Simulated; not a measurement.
# GaC (quartet): wave-function methods side by side at distance C1–Ga2 = 2.490 Å, cc-pVDZ, part 2 of 2

Gaussian basis; cc-pVDZ, core rule «outside noble gas», up to 15 orbitals frozen. The steps go on from the part before.

### 8 CCSDT(Q) on UHF

in.yaml reads:

```yaml
crystal:
  periodic: [false, false, false]
  atoms:
    - {symbol: C, position_ang: [0.000000, 0.000000, 0.000000]}
    - {symbol: Ga, position_ang: [0.000000, 0.000000, 2.490000]}
basis:
  gaussian: {orbitals: cc-pVDZ}
magnetization: {spin_polarized: true, initial_magnetization: 3}
correlation: {method: ccsdt_q, electrons: outside_noble_gas}
```

Command:

```bash
$ dft run in.yaml --threads 1 --pin off --events-out ev --progress --plain --max-ram 2393MiB
```

Standard output:

```text
Functional definition: HF
  name "HF"
  cite "Fock, Z. Phys. 61, 126 (1930) doi:10.1007/BF01340294"
  parent pbe
  exchange = exact_x
  correlation = 0
773 factors; integrals over basis functions are off by at most 8.4e-8 eV
mean field evaluation 1: about -53358.5562 eV, gradient 1.0e1 eV
mean field evaluation 2: about -53358.5577 eV, gradient 1.0e1 eV
mean field evaluation 4: about -53359.7116 eV, gradient 1.5e0 eV
mean field evaluation 8: about -53359.7984 eV, gradient 1.0e-1 eV
mean field evaluation 16: about -53359.7653 eV, gradient 7.7e-1 eV
mean field evaluation 32: about -53355.1675 eV, gradient 3.8e-1 eV
mean field evaluation 64: about -53354.1760 eV, gradient 3.6e0 eV
mean field evaluation 96: about -53357.7812 eV, gradient 3.6e-1 eV
mean field evaluation 128: about -53353.8767 eV, gradient 1.1e-1 eV
mean field evaluation 160: about -53353.7854 eV, gradient 4.3e0 eV
mean field evaluation 192: about -53357.8017 eV, gradient 2.2e-4 eV
mean field evaluation 224: about -53356.9431 eV, gradient 3.9e0 eV
mean field evaluation 256: about -53354.7421 eV, gradient 1.1e1 eV
mean field -53359.79872513 eV, -1960.9364345778 hartree, gradient 2.0e-6 eV, S^2 3.761747; 7 other end points of the search recorded, 0 dependent functions left out
determinant -53359.79872513 eV, -1960.9364345778 hartree, with singles and doubles -53363.47301769 eV, -1961.0714623389 hartree
determinant -53357.81908781 eV, -1960.8636842483 hartree, with singles and doubles -53361.16678681 eV, -1960.9867099173 hartree
determinant -53357.80167222 eV, -1960.8630442373 hartree, with singles and doubles -53361.21900426 eV, -1960.9886288732 hartree
determinant -53355.13249940 eV, -1960.7649539451 hartree, with singles and doubles -53358.15085637 eV, -1960.8758765178 hartree
15 core orbitals not correlated: weight in the atoms' cores, before any rotation towards them, 0.999 or more for the frozen orbitals, at most 0.000 for the correlated occupied ones
reference -53359.79872513 eV, -1960.9364345778 hartree; 5, 2 occupied and 21, 24 virtual orbitals, 773 factors
second order -2.81742933 eV of doubles, -0.00000000 eV of singles
cycle   1  -3.36528527 eV  change   -5.5e-1 eV  update   8.8e-2
cycle   2  -3.63632956 eV  change   -2.7e-1 eV  update   4.7e-2
cycle   3  -3.79046626 eV  change   -1.5e-1 eV  update   3.8e-2
cycle   4  -3.81955609 eV  change   -2.9e-2 eV  update   2.0e-2
cycle   5  -3.83638940 eV  change   -1.7e-2 eV  update   1.4e-2
cycle   6  -3.84885253 eV  change   -1.2e-2 eV  update   7.0e-3
cycle   7  -3.84902883 eV  change   -1.8e-4 eV  update   3.0e-3
cycle   8  -3.84998114 eV  change   -9.5e-4 eV  update   1.8e-3
cycle   9  -3.85075229 eV  change   -7.7e-4 eV  update   7.5e-4
cycle  10  -3.85007016 eV  change    6.8e-4 eV  update   4.0e-4
cycle  11  -3.85016548 eV  change   -9.5e-5 eV  update   2.2e-4
cycle  12  -3.85026639 eV  change   -1.0e-4 eV  update   1.0e-4
cycle  13  -3.85033868 eV  change   -7.2e-5 eV  update   5.8e-5
cycle  14  -3.85039698 eV  change   -5.8e-5 eV  update   3.5e-5
cycle  15  -3.85039308 eV  change    3.9e-6 eV  update   1.6e-5
cycle  16  -3.85038390 eV  change    9.2e-6 eV  update   7.4e-6
cycle  17  -3.85038124 eV  change    2.7e-6 eV  update   3.8e-6
cycle  18  -3.85038132 eV  change   -7.9e-8 eV  update   2.2e-6
cycle  19  -3.85038358 eV  change   -2.3e-6 eV  update   1.4e-6
cycle  20  -3.85038471 eV  change   -1.1e-6 eV  update   9.6e-7
cycle  21  -3.85038511 eV  change   -4.0e-7 eV  update   5.0e-7
perturbative correction -0.01524245 eV, -0.0005601498 hartree
Total energy: -53363.66435269 eV, -1961.0784937705 hartree
```

Run time: 4.9 s. Hardware: 1 thread of Arm Neoverse V2, shared host.

From the report: ⟨S²⟩ of the determinant 3.762 (pure quartet: 3.75); correlation -3.8656 eV; T1 0.052; largest double amplitude 0.08.

### 9 CASSCF and MRCISD+Q, 5 electrons in 5 orbitals

in.yaml reads:

```yaml
crystal:
  periodic: [false, false, false]
  atoms:
    - {symbol: C, position_ang: [0.000000, 0.000000, 0.000000]}
    - {symbol: Ga, position_ang: [0.000000, 0.000000, 2.490000]}
basis:
  gaussian: {orbitals: cc-pVDZ}
magnetization: {spin_polarized: false, initial_magnetization: 3}
correlation: {method: fic_mrcisd_q, electrons: outside_noble_gas, active_space: {window: {electrons: 5, orbitals: 5}}}
```

Same command.

Standard output:

```text
Functional definition: HF
  name "HF"
  cite "Fock, Z. Phys. 61, 126 (1930) doi:10.1007/BF01340294"
  parent pbe
  exchange = exact_x
  correlation = 0
457 factors; integrals over basis functions are off by at most 6.2e-4 eV
mean field evaluation 1: about -53358.7793 eV, gradient 7.9e0 eV
mean field evaluation 2: about -53358.7806 eV, gradient 7.9e0 eV
mean field evaluation 4: about -53359.5737 eV, gradient 3.7e0 eV
mean field evaluation 8: about -53359.7361 eV, gradient 1.8e-1 eV
mean field evaluation 16: about -53357.5926 eV, gradient 2.9e-1 eV
mean field evaluation 32: about -53357.5928 eV, gradient 2.6e-6 eV
mean field -53359.73698139 eV, -1960.9341655375 hartree, gradient 2.5e-6 eV, S^2 3.750000; 3 other end points of the search recorded, 0 dependent functions left out
reference -53359.73698139 eV, -1960.9341655375 hartree; 20, 17 occupied and 21, 24 virtual orbitals, 457 factors
state -53360.12054732 eV, -1960.9482613252 hartree
contracted CI cycle   1: correlation 0.00000000 eV, 0.0000000000 hartree, residual 1.24e1 eV
contracted CI cycle   2: correlation -3.01966710 eV, -0.1109707192 hartree, residual 1.94e0 eV
contracted CI cycle   3: correlation -3.14220266 eV, -0.1154738180 hartree, residual 7.88e-1 eV
contracted CI cycle   4: correlation -3.16005667 eV, -0.1161299405 hartree, residual 2.90e-1 eV
contracted CI cycle   5: correlation -3.16283497 eV, -0.1162320413 hartree, residual 1.22e-1 eV
contracted CI cycle   6: correlation -3.16336160 eV, -0.1162513945 hartree, residual 5.57e-2 eV
contracted CI cycle   7: correlation -3.16347336 eV, -0.1162555016 hartree, residual 2.50e-2 eV
contracted CI cycle   8: correlation -3.16349215 eV, -0.1162561924 hartree, residual 8.97e-3 eV
contracted CI cycle   9: correlation -3.16349445 eV, -0.1162562768 hartree, residual 3.43e-3 eV
contracted CI cycle  10: correlation -3.16349476 eV, -0.1162562881 hartree, residual 1.17e-3 eV
contracted CI cycle  11: correlation -3.16349480 eV, -0.1162562895 hartree, residual 3.96e-4 eV
state -53360.12054732 eV, -1960.9482613252 hartree; corrected -53363.56755729 eV, -1961.0749366051 hartree
state -53360.10492450 eV, -1960.9476871973 hartree
contracted CI cycle   1: correlation 0.00000000 eV, 0.0000000000 hartree, residual 1.21e1 eV
contracted CI cycle   2: correlation -2.98548878 eV, -0.1097146889 hartree, residual 2.65e0 eV
contracted CI cycle   3: correlation -3.15375203 eV, -0.1158982493 hartree, residual 8.33e-1 eV
contracted CI cycle   4: correlation -3.17211233 eV, -0.1165729781 hartree, residual 3.79e-1 eV
contracted CI cycle   5: correlation -3.17548710 eV, -0.1166969985 hartree, residual 1.44e-1 eV
contracted CI cycle   6: correlation -3.17611029 eV, -0.1167199002 hartree, residual 5.31e-2 eV
contracted CI cycle   7: correlation -3.17619496 eV, -0.1167230118 hartree, residual 2.12e-2 eV
contracted CI cycle   8: correlation -3.17620609 eV, -0.1167234210 hartree, residual 8.17e-3 eV
contracted CI cycle   9: correlation -3.17620767 eV, -0.1167234789 hartree, residual 2.74e-3 eV
contracted CI cycle  10: correlation -3.17620785 eV, -0.1167234857 hartree, residual 9.20e-4 eV
contracted CI cycle  11: correlation -3.17620787 eV, -0.1167234864 hartree, residual 2.74e-4 eV
state -53360.10492450 eV, -1960.9476871973 hartree; corrected -53363.61303743 eV, -1961.0766079694 hartree
state -53360.10492450 eV, -1960.9476871973 hartree; corrected -53363.61303743 eV, -1961.0766079694 hartree
WARN: the results are in doubt because another end's mean lies 0.016 eV lower, and its corrected mean 0.045 eV higher
Total energy: -53363.61303743 eV, -1961.0766079694 hartree
In doubt: another end's mean lies 0.016 eV lower, and its corrected mean 0.045 eV higher
```

Wall time 2.5 s (1 thread of Arm Neoverse V2, shared host).

From the report: 11 determinants; active occupations 1.97, 1.00, 1.00, 1.00, 0.03. Mind the lines of doubt at the end of the log.

### 10 CASSCF and NEVPT2, 5 electrons in 5 orbitals

in.yaml: that of step 9 with these lines changed.

```diff
@@ -8,2 +8,2 @@
 magnetization: {spin_polarized: false, initial_magnetization: 3}
-correlation: {method: fic_mrcisd_q, electrons: outside_noble_gas, active_space: {window: {electrons: 5, orbitals: 5}}}
+correlation: {method: sc_nevpt2, electrons: outside_noble_gas, active_space: {window: {electrons: 5, orbitals: 5}}}
```

Launched as before.

Standard output:

```text
Functional definition: HF
  name "HF"
  cite "Fock, Z. Phys. 61, 126 (1930) doi:10.1007/BF01340294"
  parent pbe
  exchange = exact_x
  correlation = 0
457 factors; integrals over basis functions are off by at most 6.2e-4 eV
mean field evaluation 1: about -53358.7793 eV, gradient 7.9e0 eV
mean field evaluation 2: about -53358.7806 eV, gradient 7.9e0 eV
mean field evaluation 4: about -53359.5737 eV, gradient 3.7e0 eV
mean field evaluation 8: about -53359.7361 eV, gradient 1.8e-1 eV
mean field evaluation 16: about -53357.5926 eV, gradient 2.9e-1 eV
mean field evaluation 32: about -53357.5928 eV, gradient 2.6e-6 eV
mean field -53359.73698139 eV, -1960.9341655375 hartree, gradient 2.5e-6 eV, S^2 3.750000; 3 other end points of the search recorded, 0 dependent functions left out
reference -53359.73698139 eV, -1960.9341655375 hartree; 20, 17 occupied and 21, 24 virtual orbitals, 457 factors
state -53360.12054732 eV, -1960.9482613252 hartree
state -53360.12054732 eV, -1960.9482613252 hartree; corrected -53362.58198710 eV, -1961.0387175686 hartree
state -53360.10492450 eV, -1960.9476871973 hartree
state -53360.10492450 eV, -1960.9476871973 hartree; corrected -53362.62162495 eV, -1961.0401742328 hartree
state -53360.10492450 eV, -1960.9476871973 hartree; corrected -53362.62162495 eV, -1961.0401742328 hartree
WARN: the results are in doubt because another end's mean lies 0.016 eV lower, and its corrected mean 0.040 eV higher
Total energy: -53362.62162495 eV, -1961.0401742328 hartree
In doubt: another end's mean lies 0.016 eV lower, and its corrected mean 0.040 eV higher
```

It took 1.9 s on 1 thread of Arm Neoverse V2, shared host.

From the report: 11 determinants; active occupations 1.97, 1.00, 1.00, 1.00, 0.03. The program marks this result as in doubt; its last lines say why.

### 11 CASSCF and MRCISD+Q, 7 electrons in 8 orbitals

in.yaml reads:

```yaml
crystal:
  periodic: [false, false, false]
  atoms:
    - {symbol: C, position_ang: [0.000000, 0.000000, 0.000000]}
    - {symbol: Ga, position_ang: [0.000000, 0.000000, 2.490000]}
basis:
  gaussian: {orbitals: cc-pVDZ}
magnetization: {spin_polarized: false, initial_magnetization: 3}
correlation: {method: fic_mrcisd_q, electrons: outside_noble_gas, active_space: {window: {electrons: 7, orbitals: 8}, shells: [{species: C, l: s, shell: 2}, {species: C, l: p, shell: 2}, {species: Ga, l: s, shell: 4}, {species: Ga, l: p, shell: 4}]}}
```

Same command.

Standard output:

```text
Functional definition: HF
  name "HF"
  cite "Fock, Z. Phys. 61, 126 (1930) doi:10.1007/BF01340294"
  parent pbe
  exchange = exact_x
  correlation = 0
773 factors; integrals over basis functions are off by at most 8.4e-8 eV
mean field evaluation 1: about -53358.7789 eV, gradient 7.9e0 eV
mean field evaluation 2: about -53358.7805 eV, gradient 7.9e0 eV
mean field evaluation 4: about -53359.5736 eV, gradient 3.7e0 eV
mean field evaluation 8: about -53359.7361 eV, gradient 1.8e-1 eV
mean field evaluation 16: about -53357.5931 eV, gradient 2.9e-1 eV
mean field evaluation 32: about -53357.5928 eV, gradient 1.7e-6 eV
mean field -53359.73701908 eV, -1960.9341669225 hartree, gradient 3.3e-6 eV, S^2 3.750000; 3 other end points of the search recorded, 0 dependent functions left out
reference -53359.73701908 eV, -1960.9341669225 hartree; 20, 17 occupied and 21, 24 virtual orbitals, 773 factors
state -53361.13482004 eV, -1960.9855351603 hartree
contracted CI cycle   1: correlation 0.00000000 eV, 0.0000000000 hartree, residual 1.11e1 eV
contracted CI cycle   2: correlation -2.29490202 eV, -0.0843360937 hartree, residual 2.28e0 eV
contracted CI cycle   3: correlation -2.38365750 eV, -0.0875977974 hartree, residual 4.85e-1 eV
contracted CI cycle   4: correlation -2.38782255 eV, -0.0877508602 hartree, residual 1.16e-1 eV
contracted CI cycle   5: correlation -2.38805126 eV, -0.0877592652 hartree, residual 2.74e-2 eV
contracted CI cycle   6: correlation -2.38806425 eV, -0.0877597426 hartree, residual 6.14e-3 eV
contracted CI cycle   7: correlation -2.38806496 eV, -0.0877597688 hartree, residual 1.30e-3 eV
contracted CI cycle   8: correlation -2.38806500 eV, -0.0877597700 hartree, residual 3.19e-4 eV
state -53361.13482004 eV, -1960.9855351603 hartree; corrected -53363.65425688 eV, -1961.0781227562 hartree
Total energy: -53363.65425688 eV, -1961.0781227562 hartree
Checks for a lower state left out: starts, orbital_swaps
```

Wall time 2.8 s (1 thread of Arm Neoverse V2, shared host).

From the report: 400 determinants; active occupations 1.97, 1.93, 1.00, 0.98, 0.98, 0.05, 0.05, 0.05.

### 12 CASSCF and NEVPT2, 7 electrons in 8 orbitals

in.yaml reads:

```yaml
crystal:
  periodic: [false, false, false]
  atoms:
    - {symbol: C, position_ang: [0.000000, 0.000000, 0.000000]}
    - {symbol: Ga, position_ang: [0.000000, 0.000000, 2.490000]}
basis:
  gaussian: {orbitals: cc-pVDZ}
magnetization: {spin_polarized: false, initial_magnetization: 3}
correlation: {method: sc_nevpt2, electrons: outside_noble_gas, active_space: {window: {electrons: 7, orbitals: 8}, shells: [{species: C, l: s, shell: 2}, {species: C, l: p, shell: 2}, {species: Ga, l: s, shell: 4}, {species: Ga, l: p, shell: 4}]}}
```

Launched as before.

Standard output:

```text
Functional definition: HF
  name "HF"
  cite "Fock, Z. Phys. 61, 126 (1930) doi:10.1007/BF01340294"
  parent pbe
  exchange = exact_x
  correlation = 0
773 factors; integrals over basis functions are off by at most 8.4e-8 eV
mean field evaluation 1: about -53358.7789 eV, gradient 7.9e0 eV
mean field evaluation 2: about -53358.7805 eV, gradient 7.9e0 eV
mean field evaluation 4: about -53359.5736 eV, gradient 3.7e0 eV
mean field evaluation 8: about -53359.7361 eV, gradient 1.8e-1 eV
mean field evaluation 16: about -53357.5931 eV, gradient 2.9e-1 eV
mean field evaluation 32: about -53357.5928 eV, gradient 1.7e-6 eV
mean field -53359.73701908 eV, -1960.9341669225 hartree, gradient 3.3e-6 eV, S^2 3.750000; 3 other end points of the search recorded, 0 dependent functions left out
reference -53359.73701908 eV, -1960.9341669225 hartree; 20, 17 occupied and 21, 24 virtual orbitals, 773 factors
state -53361.13482004 eV, -1960.9855351603 hartree
state -53361.13482004 eV, -1960.9855351603 hartree; corrected -53363.11036711 eV, -1961.0581351761 hartree
Total energy: -53363.11036711 eV, -1961.0581351761 hartree
Checks for a lower state left out: starts, orbital_swaps
```

Run time: 2.2 s. Hardware: 1 thread of Arm Neoverse V2, shared host.

From the report: 400 determinants; active occupations 1.97, 1.93, 1.00, 0.98, 0.98, 0.05, 0.05, 0.05.

### 13 Full CI

in.yaml reads:

```yaml
crystal:
  periodic: [false, false, false]
  atoms:
    - {symbol: C, position_ang: [0.000000, 0.000000, 0.000000]}
    - {symbol: Ga, position_ang: [0.000000, 0.000000, 2.490000]}
basis:
  gaussian: {orbitals: cc-pVDZ}
magnetization: {spin_polarized: false, initial_magnetization: 3}
correlation: {method: fci, electrons: outside_noble_gas}
```

Same command.

Standard output:

```text
Functional definition: HF
  name "HF"
  cite "Fock, Z. Phys. 61, 126 (1930) doi:10.1007/BF01340294"
  parent pbe
  exchange = exact_x
  correlation = 0
773 factors; integrals over basis functions are off by at most 8.4e-8 eV
mean field evaluation 1: about -53358.7789 eV, gradient 7.9e0 eV
mean field evaluation 2: about -53358.7805 eV, gradient 7.9e0 eV
mean field evaluation 4: about -53359.5736 eV, gradient 3.7e0 eV
mean field evaluation 8: about -53359.7361 eV, gradient 1.8e-1 eV
mean field evaluation 16: about -53357.5931 eV, gradient 2.9e-1 eV
mean field evaluation 32: about -53357.5928 eV, gradient 1.7e-6 eV
mean field -53359.73701908 eV, -1960.9341669225 hartree, gradient 3.3e-6 eV, S^2 3.750000; 3 other end points of the search recorded, 0 dependent functions left out
mean field evaluation 64: about -53355.1675 eV, gradient 3.7e-1 eV
determinant -53359.73701908 eV, -1960.9341669225 hartree, with singles and doubles -53363.46755459 eV, -1961.0712615738 hartree
determinant -53357.59284922 eV, -1960.8553701334 hartree, with singles and doubles -53361.21141306 eV, -1960.9883499017 hartree
15 core orbitals not correlated: weight in the atoms' cores, before any rotation towards them, 1.000 or more for the frozen orbitals, at most 0.000 for the correlated occupied ones
reference -53359.73701908 eV, -1960.9341669225 hartree; 5, 2 occupied and 21, 24 virtual orbitals, 773 factors
state -53363.65809797 eV, -1961.0782639138 hartree
Total energy: -53363.65809797 eV, -1961.0782639138 hartree
```

It took 2.3 min on 1 thread of Arm Neoverse V2, shared host; peak memory 0.82 GiB.

From the report: 5,352,180 determinants, symmetry A2.

### 14 How many determinants matter

Natural occupations of the FCI state about the gap (report; correlated orbitals 1 to 10): 1.944, 1.896, 0.981, 0.973, 0.973, 0.054, 0.054, 0.051, 0.010, 0.009. The count of effectively unpaired electrons, Σ n²(2 − n)², is 3.08; a single determinant of this spin has 3.

### 15 The ladder

The yardstick is full CI for this spin, exact in this basis with these frozen cores. Rows without a time come out of other runs: HF, MP2 and CCSD of CCSD(T), CCSDT of CCSDT(Q), CASSCF and MRCISD of the multireference runs.

```
          method  energy from the lowest RHF (meV)  from FCI (meV)     time
             RHF                               0.0         +3921.1         
             UHF                             -61.7         +3859.4         
            RMP2                           -2880.8         +1040.3         
            UMP2                           -2879.1         +1042.0         
            CISD                           -3583.5          +337.6    1.3 s
           RCCSD                           -3732.9          +188.2         
           UCCSD                           -3737.2          +183.9         
        RCCSD(T)                           -3863.8           +57.3    1.8 s
        UCCSD(T)                           -3865.2           +55.9      2 s
         BCCD(T)                           -3862.0           +59.1    1.9 s
          RCCSDT                           -3909.9           +11.2         
          UCCSDT                           -3912.1            +9.0         
       RCCSDT(Q)                           -3921.6            -0.5    4.9 s
       UCCSDT(Q)                           -3927.4            -6.3    4.9 s
  CASSCF valence                           -1397.8         +2523.3         
  NEVPT2 valence                           -3373.4          +547.7    2.2 s
  MRCISD valence                           -3785.9          +135.2         
MRCISD+Q valence                           -3917.3            +3.8    2.8 s
             FCI                           -3921.1               0  2.3 min
```

Among the levels timed on like hardware and quicker than the yardstick, those that no quicker one beats, quickest first: CISD (1.3 s, +337.6 meV); RCCSD(T) (1.8 s, +57.3 meV); UCCSD(T) (2 s, +55.9 meV); MRCISD+Q valence (2.8 s, +3.8 meV); RCCSDT(Q) (4.9 s, -0.5 meV).

Left out of the table: CASSCF pair, NEVPT2 pair, MRCISD pair, MRCISD+Q pair (the active space lost an orbital or holds another state than full CI finds).

### 16 Outcome

This closing draws on all 2 parts.

| quantity | value |
| --- | --- |
| FCI below the RHF energy | -3.9211 eV |
| RMP2 from FCI | +1040.3 meV |
| UMP2 from FCI | +1042.0 meV |
| RCCSD from FCI | +188.2 meV |
| RCCSD(T) from FCI | +57.3 meV |
| UCCSD(T) from FCI | +55.9 meV |
| RCCSDT(Q) from FCI | -0.5 meV |
| UCCSDT(Q) from FCI | -6.3 meV |
| NEVPT2 valence from FCI | +547.7 meV |
| MRCISD+Q valence from FCI | +3.8 meV |
| levels within 1 kcal/mol (43 meV) | RCCSDT, UCCSDT, RCCSDT(Q), UCCSDT(Q), MRCISD+Q valence |
| T1 diagnostic | 0.045 |
| effectively unpaired electrons | 3.08 |

RCCSD(T) misses by +57.3 meV, 1.5 % of the correlation energy. UCCSDT(Q) falls below full CI: unrestricted runs freeze a spin-polarised core, another one than full CI's, and coupled cluster isn't variational. The occupations are near whole numbers, but T1 = 0.045 shows that the orbitals relax strongly. Of the multireference levels listed MRCISD+Q valence comes nearest in total energy (+3.8 meV), which doesn't show that its space is the better one. These misses are within one basis, not against nature; the frozen cores of restricted and unrestricted runs differ, which can shift their rows.

For cost: RCCSDT(Q) gets within 0.5 meV in 4.9 s, where FCI took 2.3 min; the quickest level in the cost chart, CISD, takes 1.3 s and misses by 337.6 meV.
